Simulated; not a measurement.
# Si22H28 ring sphere (Si22H28): one molecule under many settings

Aim: run Si22H28 ring sphere (Si22H28) under a spread of inputs, and see what each costs and gives.

Computed with an electronic-structure code, Gaussian basis. Level: the settings change from run to run.

## 1. The molecule

The structure was relaxed beforehand with PBE-D4/def2-SVP.

50 atoms, charge 0, spin multiplicity 1.

Atoms are counted from 1 here; the program's logs count them from 0.

Bond lengths: Si1–Si14 2.355 Å, Si1–Si15 2.353 Å, Si1–H23 1.509 Å, Si1–H24 1.509 Å, Si2–Si15 2.353 Å, Si2–Si16 2.355 Å, Si2–H25 1.509 Å, Si2–H26 1.509 Å, Si3–Si14 2.355 Å, Si3–Si17 2.354 Å, Si3–H27 1.509 Å, Si3–H28 1.509 Å, Si4–Si14 2.355 Å, Si4–Si18 2.353 Å, Si4–H29 1.509 Å, Si4–H30 1.509 Å, Si5–Si15 2.350 Å, Si5–Si18 2.350 Å and more. Angles: Si14–Si1–Si15 110.0°, Si14–Si1–H23 110.1°, Si14–Si1–H24 110.0°, Si15–Si1–H23 109.3°, Si15–Si1–H24 109.3°, H23–Si1–H24 108.2°, Si15–Si2–Si16 110.0°, Si15–Si2–H25 109.2°, Si15–Si2–H26 109.3°, Si16–Si2–H25 110.0°, Si16–Si2–H26 110.1°, H25–Si2–H26 108.2°, Si14–Si3–Si17 109.4°, Si14–Si3–H27 109.7°, Si14–Si3–H28 109.8°, Si17–Si3–H27 109.8°, Si17–Si3–H28 109.9°, H27–Si3–H28 108.2° and more.

## 2. PBE0/cc-pVDZ

This run has charge -1, multiplicity 2, coordinates scaled by 1.05, density fitting with def2-universal-jkfit, D4 dispersion, the search for lower states set to off.

The input, in.yaml:

```yaml
crystal:
  periodic: [false, false, false]
  atoms:
    - {symbol: Si, position_ang: [-3.789935, -0.942451, -1.915291]}
    - {symbol: Si, position_ang: [-3.787779, 1.918258, 0.944101]}
    - {symbol: Si, position_ang: [-0.944134, -0.944013, -4.777004]}
    - {symbol: Si, position_ang: [-0.947770, -3.789204, -1.913380]}
    - {symbol: Si, position_ang: [-0.937289, -0.936365, 0.938393]}
    - {symbol: Si, position_ang: [1.913752, -3.789909, 0.945186]}
    - {symbol: Si, position_ang: [1.902397, -0.936939, -1.903551]}
    - {symbol: Si, position_ang: [1.916991, -0.943568, 3.789143]}
    - {symbol: Si, position_ang: [-0.934402, 1.902876, -1.903833]}
    - {symbol: Si, position_ang: [-0.939784, 4.777988, 0.940827]}
    - {symbol: Si, position_ang: [1.904973, 1.902777, 0.933905]}
    - {symbol: Si, position_ang: [-0.942063, 1.918132, 3.788687]}
    - {symbol: Si, position_ang: [4.777016, -0.945253, 0.941743]}
    - {symbol: Si, position_ang: [-2.374414, -2.372355, -3.352547]}
    - {symbol: Si, position_ang: [-2.369964, 0.483723, -0.482402]}
    - {symbol: Si, position_ang: [-2.369876, 3.355737, 2.371455]}
    - {symbol: Si, position_ang: [0.481809, 0.480619, -3.345711]}
    - {symbol: Si, position_ang: [0.481415, -2.370673, -0.482121]}
    - {symbol: Si, position_ang: [0.484252, 0.483863, 2.370361]}
    - {symbol: Si, position_ang: [3.352914, -2.373515, 2.372356]}
    - {symbol: Si, position_ang: [3.345465, 0.480117, -0.483308]}
    - {symbol: Si, position_ang: [0.484183, 3.344609, -0.483781]}
    - {symbol: H, position_ang: [-4.720824, -0.022831, -2.809364]}
    - {symbol: H, position_ang: [-4.717088, -1.844800, -1.000046]}
    - {symbol: H, position_ang: [-4.714123, 1.003602, 1.847890]}
    - {symbol: H, position_ang: [-4.719498, 2.812402, 0.025389]}
    - {symbol: H, position_ang: [-1.851388, -0.036010, -5.706179]}
    - {symbol: H, position_ang: [-0.037267, -1.852039, -5.706521]}
    - {symbol: H, position_ang: [-1.852486, -4.712296, -0.996352]}
    - {symbol: H, position_ang: [-0.030815, -4.724212, -2.805878]}
    - {symbol: H, position_ang: [-1.853832, -1.851944, 1.855186]}
    - {symbol: H, position_ang: [0.997594, -4.714601, 1.849143]}
    - {symbol: H, position_ang: [2.806745, -4.723309, 0.027071]}
    - {symbol: H, position_ang: [2.808508, -1.874221, -2.809814]}
    - {symbol: H, position_ang: [1.001198, -1.845850, 4.715816]}
    - {symbol: H, position_ang: [2.812131, -0.025414, 4.720456]}
    - {symbol: H, position_ang: [-1.870631, 2.809836, -2.810344]}
    - {symbol: H, position_ang: [-1.846768, 5.707549, 0.032963]}
    - {symbol: H, position_ang: [-0.031565, 5.707357, 1.847646]}
    - {symbol: H, position_ang: [2.812541, 2.809428, 1.869383]}
    - {symbol: H, position_ang: [-1.845800, 1.003155, 4.714755]}
    - {symbol: H, position_ang: [-0.023412, 2.812172, 4.720572]}
    - {symbol: H, position_ang: [5.705815, -1.853405, 0.034258]}
    - {symbol: H, position_ang: [5.707124, -0.037874, 1.848659]}
    - {symbol: H, position_ang: [-3.291262, -3.288390, -4.269979]}
    - {symbol: H, position_ang: [-3.285287, 4.274657, 3.287457]}
    - {symbol: H, position_ang: [1.409463, 1.407277, -4.240972]}
    - {symbol: H, position_ang: [4.270702, -3.289884, 3.288534]}
    - {symbol: H, position_ang: [4.240661, 1.406603, -1.411216]}
    - {symbol: H, position_ang: [1.411775, 4.238588, -1.411752]}
basis:
  gaussian: {orbitals: cc-pVDZ, fitting: {mean_field: def2-universal-jkfit}}
total_charge: -1
magnetization: {spin_polarized: true, initial_magnetization: 1}
hamiltonian: {xc: {name: PBE0}, dispersion: d4}
scf: {lower_state_search: off}
output: {forces: true}
```

Started as:

```console
$ dft run in.yaml --threads 2 --pin off --events-out ev --progress --plain --max-ram 32768MiB --backend cuda --devices 0, --max-vram 18GiB
```

Output, cut to the lines that bear on the results:

```text
Functional definition: PBE0
  name "PBE0"
  cite "Adamo & Barone, J. Chem. Phys. 110, 6158 (1999) doi:10.1063/1.478522"
  cite "Perdew, Burke & Ernzerhof, Phys. Rev. Lett. 77, 3865 (1996) doi:10.1103/PhysRevLett.77.3865"
  parent pbe
[...]
3320 factors; integrals over basis functions are off by at most 3.5e-1 eV
[...]
mean field -173696.59618558 eV, -6383.2321740385 hartree, gradient 1.9e-6 eV, S^2 0.752854; 0 other end points of the search recorded, 0 dependent functions left out
[...]
reference -173696.59626760 eV, -6383.2321770526 hartree; 169, 168 occupied and 367, 368 virtual orbitals, 3320 factors
Total energy: -173699.87893056 eV, -6383.3528126915 hartree
Atom 0 at    -3.789935    -0.942451    -1.915291 Å, force     0.097759    -0.084941     0.049068 eV/Å
Atom 1 at    -3.787779     1.918258     0.944101 Å, force     0.091299    -0.045440     0.089029 eV/Å
Atom 2 at    -0.944134    -0.944013    -4.777004 Å, force     0.013579     0.020770    -0.221261 eV/Å
Atom 3 at    -0.947770    -3.789204    -1.913380 Å, force    -0.095691     0.101480     0.043070 eV/Å
Atom 4 at    -0.937289    -0.936365     0.938393 Å, force    -0.085337    -0.093390     0.085996 eV/Å
Atom 5 at     1.913752    -3.789909     0.945186 Å, force    -0.042657     0.103043     0.094383 eV/Å
Atom 6 at     1.902397    -0.936939    -1.903551 Å, force     0.034680     0.061010    -0.032033 eV/Å
[...]
Atom 35 at     2.812131    -0.025414     4.720456 Å, force    -0.617983    -0.663896    -0.624304 eV/Å
Atom 36 at    -1.870631     2.809836    -2.810344 Å, force     0.604074    -0.587659     0.589200 eV/Å
Atom 37 at    -1.846768     5.707549     0.032963 Å, force     0.582270    -0.575816     0.674026 eV/Å
Atom 38 at    -0.031565     5.707357     1.847646 Å, force    -0.674021    -0.575989    -0.582524 eV/Å
Atom 39 at     2.812541     2.809428     1.869383 Å, force    -0.590295    -0.587026    -0.603409 eV/Å
Atom 40 at    -1.845800     1.003155     4.714755 Å, force     0.628093     0.676812    -0.612450 eV/Å
Atom 41 at    -0.023412     2.812172     4.720572 Å, force    -0.665058    -0.617696    -0.625227 eV/Å
Atom 42 at     5.705815    -1.853405     0.034258 Å, force    -0.575271     0.582584     0.673274 eV/Å
Atom 43 at     5.707124    -0.037874     1.848659 Å, force    -0.573755    -0.674361    -0.579869 eV/Å
Atom 44 at    -3.291262    -3.288390    -4.269979 Å, force     0.583906     0.590080     0.322964 eV/Å
Atom 45 at    -3.285287     4.274657     3.287457 Å, force     0.588594    -0.329022    -0.590481 eV/Å
Atom 46 at     1.409463     1.407277    -4.240972 Å, force    -0.645016    -0.645146     0.514551 eV/Å
Atom 47 at     4.270702    -3.289884     3.288534 Å, force    -0.321819     0.588777    -0.583529 eV/Å
Atom 48 at     4.240661     1.406603    -1.411216 Å, force    -0.513323    -0.644740     0.645013 eV/Å
Atom 49 at     1.411775     4.238588    -1.411752 Å, force    -0.646918    -0.515647     0.647321 eV/Å
Dipole moment:     0.014613     0.031144    -0.018197 e Å
Checks for a lower state left out: stability, starts, cluster_reference, orbital_swaps, neighbouring_geometries, increment
```

It took 34 s on 1 × H100 (card shared with other runs) with 2 threads of AMD EPYC 7R13, shared host; peak host memory 2.8 GiB.

Largest force 1.108 eV/Å, ⟨S²⟩ 0.753.

## 3. HSE06/cc-pVDZ

Options: density fitting with def2-universal-jkfit.

The input, in.yaml:

```yaml
crystal:
  periodic: [false, false, false]
  atoms:
    - {symbol: Si, position_ang: [-3.609462, -0.897572, -1.824087]}
    - {symbol: Si, position_ang: [-3.607409, 1.826913, 0.899144]}
    - {symbol: Si, position_ang: [-0.899175, -0.899060, -4.549528]}
    - {symbol: Si, position_ang: [-0.902638, -3.608766, -1.822267]}
    - {symbol: Si, position_ang: [-0.892656, -0.891777, 0.893708]}
    - {symbol: Si, position_ang: [1.822621, -3.609438, 0.900177]}
    - {symbol: Si, position_ang: [1.811806, -0.892323, -1.812906]}
    - {symbol: Si, position_ang: [1.825705, -0.898636, 3.608708]}
    - {symbol: Si, position_ang: [-0.889906, 1.812263, -1.813174]}
    - {symbol: Si, position_ang: [-0.895032, 4.550465, 0.896025]}
    - {symbol: Si, position_ang: [1.814260, 1.812168, 0.889434]}
    - {symbol: Si, position_ang: [-0.897203, 1.826793, 3.608273]}
    - {symbol: Si, position_ang: [4.549539, -0.900241, 0.896899]}
    - {symbol: Si, position_ang: [-2.261346, -2.259385, -3.192901]}
    - {symbol: Si, position_ang: [-2.257109, 0.460688, -0.459430]}
    - {symbol: Si, position_ang: [-2.257025, 3.195940, 2.258529]}
    - {symbol: Si, position_ang: [0.458865, 0.457732, -3.186392]}
    - {symbol: Si, position_ang: [0.458490, -2.257784, -0.459163]}
    - {symbol: Si, position_ang: [0.461193, 0.460822, 2.257487]}
    - {symbol: Si, position_ang: [3.193251, -2.260491, 2.259386]}
    - {symbol: Si, position_ang: [3.186157, 0.457254, -0.460293]}
    - {symbol: Si, position_ang: [0.461127, 3.185342, -0.460744]}
    - {symbol: H, position_ang: [-4.496023, -0.021744, -2.675585]}
    - {symbol: H, position_ang: [-4.492465, -1.756952, -0.952425]}
    - {symbol: H, position_ang: [-4.489641, 0.955811, 1.759895]}
    - {symbol: H, position_ang: [-4.494760, 2.678478, 0.024180]}
    - {symbol: H, position_ang: [-1.763227, -0.034296, -5.434456]}
    - {symbol: H, position_ang: [-0.035493, -1.763846, -5.434782]}
    - {symbol: H, position_ang: [-1.764272, -4.487901, -0.948906]}
    - {symbol: H, position_ang: [-0.029348, -4.499249, -2.672265]}
    - {symbol: H, position_ang: [-1.765554, -1.763756, 1.766844]}
    - {symbol: H, position_ang: [0.950090, -4.490097, 1.761089]}
    - {symbol: H, position_ang: [2.673091, -4.498390, 0.025782]}
    - {symbol: H, position_ang: [2.674770, -1.784972, -2.676013]}
    - {symbol: H, position_ang: [0.953522, -1.757953, 4.491253]}
    - {symbol: H, position_ang: [2.678220, -0.024203, 4.495673]}
    - {symbol: H, position_ang: [-1.781553, 2.676034, -2.676518]}
    - {symbol: H, position_ang: [-1.758827, 5.435761, 0.031393]}
    - {symbol: H, position_ang: [-0.030062, 5.435578, 1.759663]}
    - {symbol: H, position_ang: [2.678611, 2.675645, 1.780365]}
    - {symbol: H, position_ang: [-1.757905, 0.955386, 4.490243]}
    - {symbol: H, position_ang: [-0.022297, 2.678260, 4.495783]}
    - {symbol: H, position_ang: [5.434110, -1.765148, 0.032626]}
    - {symbol: H, position_ang: [5.435357, -0.036070, 1.760628]}
    - {symbol: H, position_ang: [-3.134535, -3.131800, -4.066647]}
    - {symbol: H, position_ang: [-3.128844, 4.071102, 3.130911]}
    - {symbol: H, position_ang: [1.342345, 1.340263, -4.039021]}
    - {symbol: H, position_ang: [4.067335, -3.133222, 3.131938]}
    - {symbol: H, position_ang: [4.038725, 1.339622, -1.344016]}
    - {symbol: H, position_ang: [1.344548, 4.036750, -1.344526]}
basis:
  gaussian: {orbitals: cc-pVDZ, fitting: {mean_field: def2-universal-jkfit}}
hamiltonian: {xc: {name: HSE06}}
scf: {omitted_lower_state_checks: [starts]}
output: {forces: true}
```

Same command.

Output, cut to the lines that bear on the results:

```text
Functional definition: HSE06
  name "HSE06"
  cite "Heyd, Scuseria & Ernzerhof, J. Chem. Phys. 118, 8207 (2003) doi:10.1063/1.1564060"
  cite "Krukau, Vydrov, Izmaylov & Scuseria, J. Chem. Phys. 125, 224106 (2006) doi:10.1063/1.2404663"
  cite "Heyd & Scuseria, J. Chem. Phys. 120, 7274 (2004) doi:10.1063/1.1668634"
  cite "Ernzerhof & Perdew, J. Chem. Phys. 109, 3313 (1998) doi:10.1063/1.476928"
  cite "Perdew, Burke & Ernzerhof, Phys. Rev. Lett. 77, 3865 (1996) doi:10.1103/PhysRevLett.77.3865"
  parent pbe
[...]
  # The whole range is PBE's own exchange, as in plane waves. The composition of these papers is wPBEh.
[...]
3320 factors; integrals over basis functions are off by at most 3.1e-1 eV
3320 factors; integrals over basis functions are off by at most 1.8e-7 eV
[...]
Atom 41 at    -0.022297     2.678260     4.495783 Å, force    -0.057930    -0.051372    -0.049601 eV/Å
Atom 42 at     5.434110    -1.765148     0.032626 Å, force    -0.049280     0.052568     0.053493 eV/Å
Atom 43 at     5.435357    -0.036070     1.760628 Å, force    -0.049257    -0.053540    -0.052552 eV/Å
Atom 44 at    -3.134535    -3.131800    -4.066647 Å, force     0.051934     0.052003     0.049561 eV/Å
Atom 45 at    -3.128844     4.071102     3.130911 Å, force     0.051936    -0.049568    -0.052021 eV/Å
Atom 46 at     1.342345     1.340263    -4.039021 Å, force    -0.052713    -0.052740     0.044635 eV/Å
Atom 47 at     4.067335    -3.133222     3.131938 Å, force    -0.049630     0.052012    -0.051937 eV/Å
Atom 48 at     4.038725     1.339622    -1.344016 Å, force    -0.044689    -0.052728     0.052822 eV/Å
Atom 49 at     1.344548     4.036750    -1.344526 Å, force    -0.052730    -0.044574     0.052831 eV/Å
Dipole moment:     0.012652     0.012404    -0.012727 e Å
Checks for a lower state left out: starts
```

Wall time 15 s (1 × H100 (card shared with other runs) with 2 threads of AMD EPYC 7R13, shared host); peak host memory 2.4 GiB.

Largest force 0.146 eV/Å, dipole 0.10 D.

## 4. revPBE0/cc-pVDZ

This run has atoms shaken by 0.03 Å, density fitting with def2-universal-jkfit, a grid of angular degree 47, D3(BJ) dispersion.

The input, in.yaml:

```yaml
crystal:
  periodic: [false, false, false]
  atoms:
    - {symbol: Si, position_ang: [-3.556979, -0.935438, -1.822846]}
    - {symbol: Si, position_ang: [-3.597566, 1.828507, 0.902327]}
    - {symbol: Si, position_ang: [-0.845952, -0.888917, -4.539661]}
    - {symbol: Si, position_ang: [-0.872349, -3.618782, -1.819150]}
    - {symbol: Si, position_ang: [-0.894228, -0.929535, 0.882935]}
    - {symbol: Si, position_ang: [1.812681, -3.614313, 0.900464]}
    - {symbol: Si, position_ang: [1.850393, -0.882133, -1.841464]}
    - {symbol: Si, position_ang: [1.832724, -0.860714, 3.564198]}
    - {symbol: Si, position_ang: [-0.863693, 1.802903, -1.856339]}
    - {symbol: Si, position_ang: [-0.873213, 4.546070, 0.846579]}
    - {symbol: Si, position_ang: [1.851769, 1.862084, 0.858943]}
    - {symbol: Si, position_ang: [-0.880053, 1.839141, 3.629375]}
    - {symbol: Si, position_ang: [4.529942, -0.907531, 0.942612]}
    - {symbol: Si, position_ang: [-2.239074, -2.273812, -3.140572]}
    - {symbol: Si, position_ang: [-2.283118, 0.445793, -0.542713]}
    - {symbol: Si, position_ang: [-2.233096, 3.196364, 2.286380]}
    - {symbol: Si, position_ang: [0.455860, 0.501302, -3.184125]}
    - {symbol: Si, position_ang: [0.459924, -2.263132, -0.496243]}
    - {symbol: Si, position_ang: [0.434346, 0.476498, 2.271714]}
    - {symbol: Si, position_ang: [3.236439, -2.246046, 2.259494]}
    - {symbol: Si, position_ang: [3.217733, 0.442514, -0.441485]}
    - {symbol: Si, position_ang: [0.443339, 3.183679, -0.479920]}
    - {symbol: H, position_ang: [-4.462812, 0.027170, -2.724531]}
    - {symbol: H, position_ang: [-4.497903, -1.748552, -0.904051]}
    - {symbol: H, position_ang: [-4.511573, 0.964164, 1.764321]}
    - {symbol: H, position_ang: [-4.501624, 2.669466, 0.015911]}
    - {symbol: H, position_ang: [-1.777044, 0.003315, -5.435498]}
    - {symbol: H, position_ang: [-0.025476, -1.770575, -5.436846]}
    - {symbol: H, position_ang: [-1.778267, -4.494404, -0.971605]}
    - {symbol: H, position_ang: [0.002848, -4.564127, -2.662865]}
    - {symbol: H, position_ang: [-1.745023, -1.717753, 1.733650]}
    - {symbol: H, position_ang: [0.987627, -4.441737, 1.748633]}
    - {symbol: H, position_ang: [2.684822, -4.461718, 0.038052]}
    - {symbol: H, position_ang: [2.648778, -1.858814, -2.669684]}
    - {symbol: H, position_ang: [0.932424, -1.753547, 4.454693]}
    - {symbol: H, position_ang: [2.619319, 0.015420, 4.524569]}
    - {symbol: H, position_ang: [-1.775355, 2.653414, -2.682317]}
    - {symbol: H, position_ang: [-1.747992, 5.416876, 0.010024]}
    - {symbol: H, position_ang: [-0.076789, 5.455642, 1.763923]}
    - {symbol: H, position_ang: [2.693262, 2.669983, 1.801163]}
    - {symbol: H, position_ang: [-1.760287, 0.984812, 4.486275]}
    - {symbol: H, position_ang: [-0.003184, 2.658620, 4.551878]}
    - {symbol: H, position_ang: [5.404887, -1.737619, 0.039419]}
    - {symbol: H, position_ang: [5.446889, -0.036835, 1.748826]}
    - {symbol: H, position_ang: [-3.146459, -3.086604, -4.055981]}
    - {symbol: H, position_ang: [-3.116965, 4.051909, 3.123783]}
    - {symbol: H, position_ang: [1.364349, 1.348341, -4.050533]}
    - {symbol: H, position_ang: [4.091954, -3.147328, 3.133433]}
    - {symbol: H, position_ang: [4.033025, 1.316403, -1.328363]}
    - {symbol: H, position_ang: [1.350973, 4.044361, -1.420848]}
basis:
  gaussian: {orbitals: cc-pVDZ, fitting: {mean_field: def2-universal-jkfit}, final_grid: {core_spheres: 20, valence_spheres: 16, degree: 47}}
hamiltonian: {xc: {name: revPBE0}, dispersion: d3bj}
```

The command is unchanged.

Output, cut to the lines that bear on the results:

```text
Functional definition: revPBE0
  name "revPBE0"
  cite "Zhang & Yang, Phys. Rev. Lett. 80, 890 (1998) doi:10.1103/PhysRevLett.80.890"
  cite "Adamo & Barone, J. Chem. Phys. 110, 6158 (1999) doi:10.1063/1.478522"
  cite "Perdew, Burke & Ernzerhof, Phys. Rev. Lett. 77, 3865 (1996) doi:10.1103/PhysRevLett.77.3865"
[...]
3320 factors; integrals over basis functions are off by at most 3.4e-1 eV
[...]
mean field -173738.64901714 eV, -6384.7775870938 hartree, gradient 3.7e-5 eV, S^2 0.000000; 0 other end points of the search recorded, 0 dependent functions left out
reference -173738.64911096 eV, -6384.7775905417 hartree; 168, 168 occupied and 368, 368 virtual orbitals, 3320 factors
Total energy: -173745.52223678 eV, -6385.0301732567 hartree
```

Run time: 12 s. Hardware: 1 × H100 (card shared with other runs) with 2 threads of AMD EPYC 7R13, shared host; peak host memory 1.2 GiB.

(Continued in part 2 of 2.)
